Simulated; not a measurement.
# AlGeH₅ (singlet): PBE0, B3LYP over a scan of the distance Al2–H7, cc-pVDZ

How well do these functionals follow the top wave-function level for AlGeH₅ (singlet) over a scan of the distance Al2–H7?

The runs use an electronic-structure code, Gaussian basis; cc-pVDZ, all electrons in the functionals.

The runs, in order: PBE0, B3LYP, at 1.301 Å; 1.458 Å; 1.588 Å; 1.771 Å; 1.974 Å; 2.166 Å; 2.584 Å; 2.981 Å; 3.480 Å; 4.222 Å; 5.442 Å.

26 further runs of the same task are left out: 1 for a mislabelled method, 18 that didn't finish, 7 set aside as unsound or not needed.

### 1 The system

The geometry derives from a PBE0/def2-TZVP stationary point (not a proven minimum). One bond is set to the value named and the two fragments are kept rigid. No spin-orbit coupling is included. The filled d shell of Ge may be among the frozen orbitals whatever the setting's name suggests; the logs give the count.

7 atoms, charge 0, spin multiplicity 1.

Atoms are counted from 1 here; the program's logs count them from 0.

Bond lengths: Ge1–Al2 2.479 Å, Ge1–H3 1.541 Å, Ge1–H4 1.543 Å, Ge1–H5 1.543 Å, Al2–H6 1.588 Å, Al2–H7 1.588 Å. Angles: Al2–Ge1–H3 113.9°, Al2–Ge1–H4 111.3°, Al2–Ge1–H5 111.3°, H3–Ge1–H4 106.9°, H3–Ge1–H5 106.9°, H4–Ge1–H5 106.0°, Ge1–Al2–H6 121.3°, Ge1–Al2–H7 119.4°, H6–Al2–H7 119.3°.

No dispersion term is added. B3LYP takes the VWN-RPA correlation.

The geometry shown and the zero of energy belong to the point 1.588 Å. The yardstick, RCCSDT(Q), and other wave-function levels (R restricted, U unrestricted, valence and pair active spaces) come from earlier runs.

### 2 PBE0, 1.301 Å

in.yaml reads:

```yaml
crystal:
  periodic: [false, false, false]
  atoms:
    - {symbol: Ge, position_ang: [0.000000, -0.001509, 0.684022]}
    - {symbol: Al, position_ang: [0.000000, -0.001383, -1.794691]}
    - {symbol: H, position_ang: [0.000000, 1.406617, 1.308956]}
    - {symbol: H, position_ang: [1.232737, -0.741159, 1.245093]}
    - {symbol: H, position_ang: [-1.232737, -0.741159, 1.245093]}
    - {symbol: H, position_ang: [0.000000, 1.355767, -2.618720]}
    - {symbol: H, position_ang: [0.000000, -1.134302, -2.434297]}
basis:
  gaussian: {orbitals: cc-pVDZ}
hamiltonian: {xc: {name: PBE0}}
output: {forces: true, orbitals: {seedname: orbitals}}
```

Launch:

```
$ dft run in.yaml --threads 1 --pin off --events-out ev --progress --plain --max-ram 2393MiB
```

Output, shortened:

```text
Functional definition: PBE0
  name "PBE0"
  cite "Adamo & Barone, J. Chem. Phys. 110, 6158 (1999) doi:10.1063/1.478522"
  cite "Perdew, Burke & Ernzerhof, Phys. Rev. Lett. 77, 3865 (1996) doi:10.1103/PhysRevLett.77.3865"
  parent pbe
[...]
721 factors; integrals over basis functions are off by at most 9.8e-4 eV
[...]
mean field -63183.75044912 eV, -2321.9600015208 hartree, gradient 7.3e-5 eV, S^2 0.000000; 0 other end points of the search recorded, 0 dependent functions left out
[...]
reference -63183.75048210 eV, -2321.9600027330 hartree; 25, 25 occupied and 45, 45 virtual orbitals, 721 factors
Total energy: -63183.75048210 eV, -2321.9600027330 hartree
Atom 0 at     0.000000    -0.001509     0.684022 Å, force    -0.000000     0.078011    -0.041772 eV/Å
Atom 1 at     0.000000    -0.001383    -1.794691 Å, force     0.000000     5.833143     3.362813 eV/Å
Atom 2 at     0.000000     1.406617     1.308956 Å, force     0.000000     0.052079     0.051682 eV/Å
Atom 3 at     1.232737    -0.741159     1.245093 Å, force     0.058250    -0.041962     0.038512 eV/Å
Atom 4 at    -1.232737    -0.741159     1.245093 Å, force    -0.058250    -0.041962     0.038512 eV/Å
Atom 5 at     0.000000     1.355767    -2.618720 Å, force     0.000000     0.183685    -0.039205 eV/Å
Atom 6 at     0.000000    -1.134302    -2.434297 Å, force    -0.000000    -6.062993    -3.410542 eV/Å
Dipole moment:    -0.000000    -0.070577    -0.156940 e Å
```

Run time: 2.6 s. Hardware: 1 thread of Arm Neoverse V2, shared host.

### 3 PBE0, 1.458 Å

in.yaml reads:

```yaml
crystal:
  periodic: [false, false, false]
  atoms:
    - {symbol: Ge, position_ang: [0.000000, -0.000192, 0.684765]}
    - {symbol: Al, position_ang: [0.000000, -0.000066, -1.793948]}
    - {symbol: H, position_ang: [0.000000, 1.407934, 1.309699]}
    - {symbol: H, position_ang: [1.232737, -0.739842, 1.245836]}
    - {symbol: H, position_ang: [-1.232737, -0.739842, 1.245836]}
    - {symbol: H, position_ang: [0.000000, 1.357084, -2.617977]}
    - {symbol: H, position_ang: [0.000000, -1.269702, -2.510739]}
basis:
  gaussian: {orbitals: cc-pVDZ}
hamiltonian: {xc: {name: PBE0}}
output: {orbitals: {seedname: orbitals}}
```

The command is unchanged.

Output, shortened:

```text
Functional definition: PBE0
  name "PBE0"
  cite "Adamo & Barone, J. Chem. Phys. 110, 6158 (1999) doi:10.1063/1.478522"
  cite "Perdew, Burke & Ernzerhof, Phys. Rev. Lett. 77, 3865 (1996) doi:10.1103/PhysRevLett.77.3865"
  parent pbe
[...]
721 factors; integrals over basis functions are off by at most 9.8e-4 eV
[...]
mean field -63184.44517928 eV, -2321.9855323835 hartree, gradient 8.0e-5 eV, S^2 0.000000; 0 other end points of the search recorded, 0 dependent functions left out
reference -63184.44521203 eV, -2321.9855335870 hartree; 25, 25 occupied and 45, 45 virtual orbitals, 721 factors
Total energy: -63184.44521203 eV, -2321.9855335870 hartree
```

It took 2.2 s on 1 thread of Arm Neoverse V2, shared host.

### 4 PBE0, 1.588 Å

in.yaml reads:

```yaml
crystal:
  periodic: [false, false, false]
  atoms:
    - {symbol: Ge, position_ang: [0.000000, 0.000899, 0.685381]}
    - {symbol: Al, position_ang: [0.000000, 0.001025, -1.793332]}
    - {symbol: H, position_ang: [0.000000, 1.409025, 1.310315]}
    - {symbol: H, position_ang: [1.232737, -0.738751, 1.246452]}
    - {symbol: H, position_ang: [-1.232737, -0.738751, 1.246452]}
    - {symbol: H, position_ang: [0.000000, 1.358175, -2.617361]}
    - {symbol: H, position_ang: [0.000000, -1.381914, -2.574090]}
basis:
  gaussian: {orbitals: cc-pVDZ}
hamiltonian: {xc: {name: PBE0}}
output: {orbitals: {seedname: orbitals}}
```

The command is unchanged.

Output, shortened:

```text
Functional definition: PBE0
  name "PBE0"
  cite "Adamo & Barone, J. Chem. Phys. 110, 6158 (1999) doi:10.1063/1.478522"
  cite "Perdew, Burke & Ernzerhof, Phys. Rev. Lett. 77, 3865 (1996) doi:10.1103/PhysRevLett.77.3865"
  parent pbe
[...]
721 factors; integrals over basis functions are off by at most 9.8e-4 eV
[...]
mean field -63184.59511332 eV, -2321.9910423577 hartree, gradient 3.3e-5 eV, S^2 0.000000; 0 other end points of the search recorded, 0 dependent functions left out
reference -63184.59514598 eV, -2321.9910435580 hartree; 25, 25 occupied and 45, 45 virtual orbitals, 721 factors
Total energy: -63184.59514598 eV, -2321.9910435580 hartree
```

It took 2.1 s on 1 thread of Arm Neoverse V2, shared host.

### 5 PBE0, 1.771 Å

in.yaml reads:

```yaml
crystal:
  periodic: [false, false, false]
  atoms:
    - {symbol: Ge, position_ang: [0.000000, 0.002433, 0.686247]}
    - {symbol: Al, position_ang: [0.000000, 0.002559, -1.792466]}
    - {symbol: H, position_ang: [0.000000, 1.410559, 1.311181]}
    - {symbol: H, position_ang: [1.232737, -0.737217, 1.247318]}
    - {symbol: H, position_ang: [-1.232737, -0.737217, 1.247318]}
    - {symbol: H, position_ang: [0.000000, 1.359709, -2.616495]}
    - {symbol: H, position_ang: [0.000000, -1.539639, -2.663136]}
basis:
  gaussian: {orbitals: cc-pVDZ}
hamiltonian: {xc: {name: PBE0}}
output: {forces: true, orbitals: {seedname: orbitals}}
```

Same command.

Output, shortened:

```text
Functional definition: PBE0
  name "PBE0"
  cite "Adamo & Barone, J. Chem. Phys. 110, 6158 (1999) doi:10.1063/1.478522"
  cite "Perdew, Burke & Ernzerhof, Phys. Rev. Lett. 77, 3865 (1996) doi:10.1103/PhysRevLett.77.3865"
  parent pbe
[...]
721 factors; integrals over basis functions are off by at most 1.1e-3 eV
[...]
Atom 3 at     1.232737    -0.737217     1.247318 Å, force     0.050517    -0.030253     0.007101 eV/Å
Atom 4 at    -1.232737    -0.737217     1.247318 Å, force    -0.050517    -0.030253     0.007101 eV/Å
Atom 5 at     0.000000     1.359709    -2.616495 Å, force     0.000000     0.072479    -0.096505 eV/Å
Atom 6 at     0.000000    -1.539639    -2.663136 Å, force     0.000000     1.397734     0.780736 eV/Å
Dipole moment:     0.000000     0.070388    -0.038225 e Å
```

Run time: 2.8 s. Hardware: 1 thread of Arm Neoverse V2, shared host.

From 1.588 Å: +14.8 kJ/mol.

### 6 PBE0, 1.974 Å

in.yaml reads:

```yaml
crystal:
  periodic: [false, false, false]
  atoms:
    - {symbol: Ge, position_ang: [0.000000, 0.004135, 0.687208]}
    - {symbol: Al, position_ang: [0.000000, 0.004261, -1.791505]}
    - {symbol: H, position_ang: [0.000000, 1.412261, 1.312142]}
    - {symbol: H, position_ang: [1.232737, -0.735515, 1.248279]}
    - {symbol: H, position_ang: [-1.232737, -0.735515, 1.248279]}
    - {symbol: H, position_ang: [0.000000, 1.361411, -2.615534]}
    - {symbol: H, position_ang: [0.000000, -1.714711, -2.761975]}
basis:
  gaussian: {orbitals: cc-pVDZ}
hamiltonian: {xc: {name: PBE0}}
output: {forces: true, orbitals: {seedname: orbitals}}
```

Launched as before.

Output, shortened:

```text
Functional definition: PBE0
  name "PBE0"
  cite "Adamo & Barone, J. Chem. Phys. 110, 6158 (1999) doi:10.1063/1.478522"
  cite "Perdew, Burke & Ernzerhof, Phys. Rev. Lett. 77, 3865 (1996) doi:10.1103/PhysRevLett.77.3865"
  parent pbe
[...]
721 factors; integrals over basis functions are off by at most 1.2e-3 eV
[...]
Atom 3 at     1.232737    -0.735515     1.248279 Å, force     0.047070    -0.025152    -0.007904 eV/Å
Atom 4 at    -1.232737    -0.735515     1.248279 Å, force    -0.047070    -0.025152    -0.007904 eV/Å
Atom 5 at     0.000000     1.361411    -2.615534 Å, force    -0.000000     0.037648    -0.126921 eV/Å
Atom 6 at     0.000000    -1.714711    -2.761975 Å, force     0.000000     2.132929     1.192207 eV/Å
Dipole moment:     0.000000     0.146233     0.024530 e Å
```

Wall time 2.6 s (1 thread of Arm Neoverse V2, shared host).

From 1.588 Å: +55.7 kJ/mol.

The fields below are evaluated on a grid from the run's orbitals.

Frontier orbitals at PBE0/cc-pVDZ, with the share of their density that lies nearest to each atom:

```csv
orbital,energy (eV),lies on
HOMO-1,-8.21,H6 38 %; H7 28 %; Al2 18 %
HOMO,-7.53,H7 38 %; Al2 23 %; Ge1 20 %
LUMO,-2.20,Al2 61 %; H6 15 %; H7 9 %
```

ELF in a plane through or near 5 of the atoms.

Ten even steps from '0' (0.00) to '9' (1.00):
```
0000000000000000000000000000
0000000000000000000000000000
0000001232000000000000000000
0000048999610000025531000000
0000399999930000389997100000
0001699999940002699999500000
0001699999941224899999600000
0000389998434664589999500000
0000037822414962115775100000
0000013317743853662331000000
0001256614615843761221000000
0015899973037852222321000000
0028999999744542233310000000
0029999999821111122100000000
0018999999710000000000000000
0004999999600000000000000000
0000379998200000000000000000
0000002221000000000000000000
0000000000000000000000000000
0000000000000000000000000000
```
The map spans 10.2 Å across and 8.4 Å up, centred on the molecule. Atoms in the plane (x, y in Å): Ge1 (1.1, 0.0), Al2 (-1.4, 0.2), H3 (1.8, 1.3), H6 (-2.1, 1.6), H7 (-2.5, -1.5).

On the surface of density 0.002 e/bohr³ the electrostatic potential runs from -0.52 to 3.35 V.

### 7 PBE0, 2.166 Å

in.yaml reads:

```yaml
crystal:
  periodic: [false, false, false]
  atoms:
    - {symbol: Ge, position_ang: [0.000000, 0.005745, 0.688117]}
    - {symbol: Al, position_ang: [0.000000, 0.005871, -1.790596]}
    - {symbol: H, position_ang: [0.000000, 1.413871, 1.313051]}
    - {symbol: H, position_ang: [1.232737, -0.733905, 1.249188]}
    - {symbol: H, position_ang: [-1.232737, -0.733905, 1.249188]}
    - {symbol: H, position_ang: [0.000000, 1.363021, -2.614625]}
    - {symbol: H, position_ang: [0.000000, -1.880295, -2.855458]}
basis:
  gaussian: {orbitals: cc-pVDZ}
hamiltonian: {xc: {name: PBE0}}
output: {orbitals: {seedname: orbitals}}
```

The command is unchanged.

Output, shortened:

```text
Functional definition: PBE0
  name "PBE0"
  cite "Adamo & Barone, J. Chem. Phys. 110, 6158 (1999) doi:10.1063/1.478522"
  cite "Perdew, Burke & Ernzerhof, Phys. Rev. Lett. 77, 3865 (1996) doi:10.1103/PhysRevLett.77.3865"
  parent pbe
[...]
721 factors; integrals over basis functions are off by at most 1.0e-3 eV
[...]
mean field -63183.51909623 eV, -2321.9514994589 hartree, gradient 2.1e-5 eV, S^2 0.000000; 0 other end points of the search recorded, 0 dependent functions left out
reference -63183.51912870 eV, -2321.9515006522 hartree; 25, 25 occupied and 45, 45 virtual orbitals, 721 factors
Total energy: -63183.51912870 eV, -2321.9515006522 hartree
```

Wall time 2.1 s (1 thread of Arm Neoverse V2, shared host).

From 1.588 Å: +103.8 kJ/mol.

### 8 PBE0, 2.584 Å

in.yaml reads:

```yaml
crystal:
  periodic: [false, false, false]
  atoms:
    - {symbol: Ge, position_ang: [0.000000, 0.009251, 0.690096]}
    - {symbol: Al, position_ang: [0.000000, 0.009377, -1.788617]}
    - {symbol: H, position_ang: [0.000000, 1.417377, 1.315030]}
    - {symbol: H, position_ang: [1.232737, -0.730399, 1.251167]}
    - {symbol: H, position_ang: [-1.232737, -0.730399, 1.251167]}
    - {symbol: H, position_ang: [0.000000, 1.366527, -2.612646]}
    - {symbol: H, position_ang: [0.000000, -2.240787, -3.058979]}
basis:
  gaussian: {orbitals: cc-pVDZ}
magnetization: {spin_polarized: true, initial_magnetization: 0}
hamiltonian: {xc: {name: PBE0}}
output: {orbitals: {seedname: orbitals}}
```

Same command.

Output, shortened:

```text
Functional definition: PBE0
  name "PBE0"
  cite "Adamo & Barone, J. Chem. Phys. 110, 6158 (1999) doi:10.1063/1.478522"
  cite "Perdew, Burke & Ernzerhof, Phys. Rev. Lett. 77, 3865 (1996) doi:10.1103/PhysRevLett.77.3865"
  parent pbe
[...]
721 factors; integrals over basis functions are off by at most 1.0e-3 eV
[...]
mean field -63182.42045055 eV, -2321.9111249750 hartree, gradient 4.0e-6 eV, S^2 0.000000; 1 other end points of the search recorded, 0 dependent functions left out
reference -63182.42048376 eV, -2321.9111261955 hartree; 25, 25 occupied and 45, 45 virtual orbitals, 721 factors
Total energy: -63182.42048376 eV, -2321.9111261955 hartree
```

It took 6 s on 1 thread of Arm Neoverse V2, shared host.

From the report: ⟨S²⟩ of the determinant 0.000 (pure singlet: 0.00).

From 1.588 Å: +209.8 kJ/mol.

### 9 PBE0, 2.981 Å

in.yaml reads:

```yaml
crystal:
  periodic: [false, false, false]
  atoms:
    - {symbol: Ge, position_ang: [0.000000, 0.012580, 0.691976]}
    - {symbol: Al, position_ang: [0.000000, 0.012706, -1.786737]}
    - {symbol: H, position_ang: [0.000000, 1.420706, 1.316910]}
    - {symbol: H, position_ang: [1.232737, -0.727070, 1.253047]}
    - {symbol: H, position_ang: [-1.232737, -0.727070, 1.253047]}
    - {symbol: H, position_ang: [0.000000, 1.369856, -2.610766]}
    - {symbol: H, position_ang: [0.000000, -2.583168, -3.252275]}
basis:
  gaussian: {orbitals: cc-pVDZ}
magnetization: {spin_polarized: true, initial_magnetization: 0}
hamiltonian: {xc: {name: PBE0}}
output: {orbitals: {seedname: orbitals}}
```

Launched as before.

Output, shortened:

```text
Functional definition: PBE0
  name "PBE0"
  cite "Adamo & Barone, J. Chem. Phys. 110, 6158 (1999) doi:10.1063/1.478522"
  cite "Perdew, Burke & Ernzerhof, Phys. Rev. Lett. 77, 3865 (1996) doi:10.1103/PhysRevLett.77.3865"
  parent pbe
[...]
721 factors; integrals over basis functions are off by at most 1.0e-3 eV
[...]
mean field -63181.65668727 eV, -2321.8830571922 hartree, gradient 1.3e-5 eV, S^2 0.481237; 4 other end points of the search recorded, 0 dependent functions left out
reference -63181.65672285 eV, -2321.8830584998 hartree; 25, 25 occupied and 45, 45 virtual orbitals, 721 factors
Total energy: -63181.65672285 eV, -2321.8830584998 hartree
```

Run time: 10 s. Hardware: 1 thread of Arm Neoverse V2, shared host.

From the report: ⟨S²⟩ of the determinant 0.481 (pure singlet: 0.00).

From 1.588 Å: +283.5 kJ/mol.

### 10 PBE0, 3.480 Å

in.yaml reads:

```yaml
crystal:
  periodic: [false, false, false]
  atoms:
    - {symbol: Ge, position_ang: [0.000000, 0.016765, 0.694339]}
    - {symbol: Al, position_ang: [0.000000, 0.016891, -1.784374]}
    - {symbol: H, position_ang: [0.000000, 1.424891, 1.319273]}
    - {symbol: H, position_ang: [1.232737, -0.722885, 1.255410]}
    - {symbol: H, position_ang: [-1.232737, -0.722885, 1.255410]}
    - {symbol: H, position_ang: [0.000000, 1.374041, -2.608403]}
    - {symbol: H, position_ang: [0.000000, -3.013515, -3.495233]}
basis:
  gaussian: {orbitals: cc-pVDZ}
magnetization: {spin_polarized: true, initial_magnetization: 0}
hamiltonian: {xc: {name: PBE0}}
output: {orbitals: {seedname: orbitals}}
```

Same command.

Output, shortened:

```text
Functional definition: PBE0
  name "PBE0"
  cite "Adamo & Barone, J. Chem. Phys. 110, 6158 (1999) doi:10.1063/1.478522"
  cite "Perdew, Burke & Ernzerhof, Phys. Rev. Lett. 77, 3865 (1996) doi:10.1103/PhysRevLett.77.3865"
  parent pbe
[...]
722 factors; integrals over basis functions are off by at most 1.0e-3 eV
[...]
mean field -63181.28097130 eV, -2321.8692498850 hartree, gradient 1.5e-5 eV, S^2 0.849661; 3 other end points of the search recorded, 0 dependent functions left out
reference -63181.28100833 eV, -2321.8692512455 hartree; 25, 25 occupied and 45, 45 virtual orbitals, 722 factors
Total energy: -63181.28100833 eV, -2321.8692512455 hartree
```

Run time: 11 s. Hardware: 1 thread of Arm Neoverse V2, shared host.

From the report: ⟨S²⟩ of the determinant 0.850 (pure singlet: 0.00). The determinant is far from a pure spin state, so its energy mixes those of several spin states (harmless only where they are near-degenerate, as at dissociation).

From 1.588 Å: +319.8 kJ/mol.

The fields below are evaluated on a grid from the run's orbitals.

Frontier orbitals at PBE0/cc-pVDZ (alpha spin), with the share of their density that lies nearest to each atom:

```csv
orbital,energy (eV),lies on
HOMO,-5.64,Al2 57 %; H7 16 %; H6 10 %
LUMO,-2.44,Al2 70 %; H6 15 %
```

ELF in a plane through or near 5 of the atoms.

Values, 10 rows by 14 columns:
```
0.00 0.00 0.00 0.00 0.00 0.00 0.00 0.00 0.00 0.00 0.00 0.00 0.00 0.00
0.00 0.00 0.00 0.00 0.00 0.00 0.00 0.00 0.00 0.00 0.00 0.00 0.00 0.00
0.00 0.00 0.00 0.00 0.00 0.01 0.01 0.00 0.00 0.00 0.60 0.88 0.22 0.00
0.00 0.00 0.00 0.00 0.05 0.23 0.15 0.03 0.06 0.08 0.99 1.00 0.99 0.00
0.00 0.00 0.00 0.02 0.17 0.18 0.20 0.56 0.70 0.69 0.67 1.00 0.98 0.00
0.00 0.00 0.00 0.59 0.97 0.20 0.26 0.76 0.37 0.82 0.38 0.13 0.05 0.00
0.00 0.00 0.00 0.87 1.00 0.93 0.57 0.31 0.41 0.51 0.24 0.01 0.00 0.00
0.00 0.00 0.00 0.04 0.61 0.10 0.03 0.77 1.00 0.99 0.10 0.00 0.00 0.00
0.00 0.00 0.00 0.00 0.00 0.00 0.01 0.60 1.00 0.96 0.02 0.00 0.00 0.00
0.00 0.00 0.00 0.00 0.00 0.00 0.00 0.00 0.04 0.00 0.00 0.00 0.00 0.00
```
The map spans 12.9 Å across and 9.8 Å up, centred on the molecule. Atoms in the plane (x, y in Å): Ge1 (-1.2, 0.2), Al2 (1.1, -0.7), H3 (-2.3, -0.8), H6 (1.3, -2.3), H7 (3.9, 1.4).

On the surface of density 0.002 e/bohr³ the electrostatic potential runs from -0.26 to 2.83 V.

The spin density lies nearest to H7 52 % (beta excess); Al2 34 %.

### 11 PBE0, 4.222 Å

in.yaml reads:

```yaml
crystal:
  periodic: [false, false, false]
  atoms:
    - {symbol: Ge, position_ang: [0.000000, 0.022987, 0.697852]}
    - {symbol: Al, position_ang: [0.000000, 0.023113, -1.780861]}
    - {symbol: H, position_ang: [0.000000, 1.431113, 1.322786]}
    - {symbol: H, position_ang: [1.232737, -0.716663, 1.258923]}
    - {symbol: H, position_ang: [-1.232737, -0.716663, 1.258923]}
    - {symbol: H, position_ang: [0.000000, 1.380263, -2.604890]}
    - {symbol: H, position_ang: [0.000000, -3.653431, -3.856507]}
basis:
  gaussian: {orbitals: cc-pVDZ}
magnetization: {spin_polarized: true, initial_magnetization: 0}
hamiltonian: {xc: {name: PBE0}}
output: {forces: true, orbitals: {seedname: orbitals}}
```

The command is unchanged.

Output:

```text
Functional definition: PBE0
  name "PBE0"
  cite "Adamo & Barone, J. Chem. Phys. 110, 6158 (1999) doi:10.1063/1.478522"
  cite "Perdew, Burke & Ernzerhof, Phys. Rev. Lett. 77, 3865 (1996) doi:10.1103/PhysRevLett.77.3865"
  parent pbe
  parameter a = 0.25
  parameter kappa = 0.804
  parameter beta = 0.06672455060314922
  exchange = (1 - a)*pbe_x(kappa = kappa, mu = beta*pi^2/3) + a*exact_x
  correlation = pbe_c(beta = beta)
722 factors; integrals over basis functions are off by at most 1.0e-3 eV
mean field evaluation 1: about -63175.5742 eV, gradient 1.3e1 eV
mean field evaluation 2: about -63167.9359 eV, gradient 1.8e1 eV
mean field evaluation 4: about -63178.3343 eV, gradient 8.1e0 eV
mean field evaluation 8: about -63179.6498 eV, gradient 3.5e0 eV
mean field evaluation 16: about -63179.8922 eV, gradient 1.9e-3 eV
mean field evaluation 32: about -63180.5664 eV, gradient 7.3e0 eV
mean field evaluation 64: about -63181.1534 eV, gradient 8.8e-5 eV
mean field -63181.15344748 eV, -2321.8645634709 hartree, gradient 8.8e-5 eV, S^2 0.984667; 4 other end points of the search recorded, 0 dependent functions left out
the calculation of the forces begins
reference -63181.15348653 eV, -2321.8645649059 hartree; 25, 25 occupied and 45, 45 virtual orbitals, 722 factors
Total energy: -63181.15348653 eV, -2321.8645649059 hartree
Atom 0 at     0.000000     0.022987     0.697852 Å, force     0.000000     0.003274     0.167419 eV/Å
Atom 1 at     0.000000     0.023113    -1.780861 Å, force    -0.000000    -0.396192    -0.098508 eV/Å
Atom 2 at     0.000000     1.431113     1.322786 Å, force     0.000000     0.121141     0.072726 eV/Å
Atom 3 at     1.232737    -0.716663     1.258923 Å, force     0.053782    -0.036401    -0.010836 eV/Å
Atom 4 at    -1.232737    -0.716663     1.258923 Å, force    -0.053782    -0.036401    -0.010836 eV/Å
Atom 5 at     0.000000     1.380263    -2.604890 Å, force     0.000000     0.297062    -0.147026 eV/Å
Atom 6 at     0.000000    -3.653431    -3.856507 Å, force     0.000000     0.047516     0.027062 eV/Å
Dipole moment:    -0.000000    -0.025829    -0.106873 e Å
```

Run time: 12 s. Hardware: 1 thread of Arm Neoverse V2, shared host.

From the report: ⟨S²⟩ of the determinant 0.985 (pure singlet: 0.00). The determinant is far from a pure spin state, so its energy mixes those of several spin states (harmless only where they are near-degenerate, as at dissociation).

From 1.588 Å: +332.1 kJ/mol.

(Part 1 of 2 ends here.)
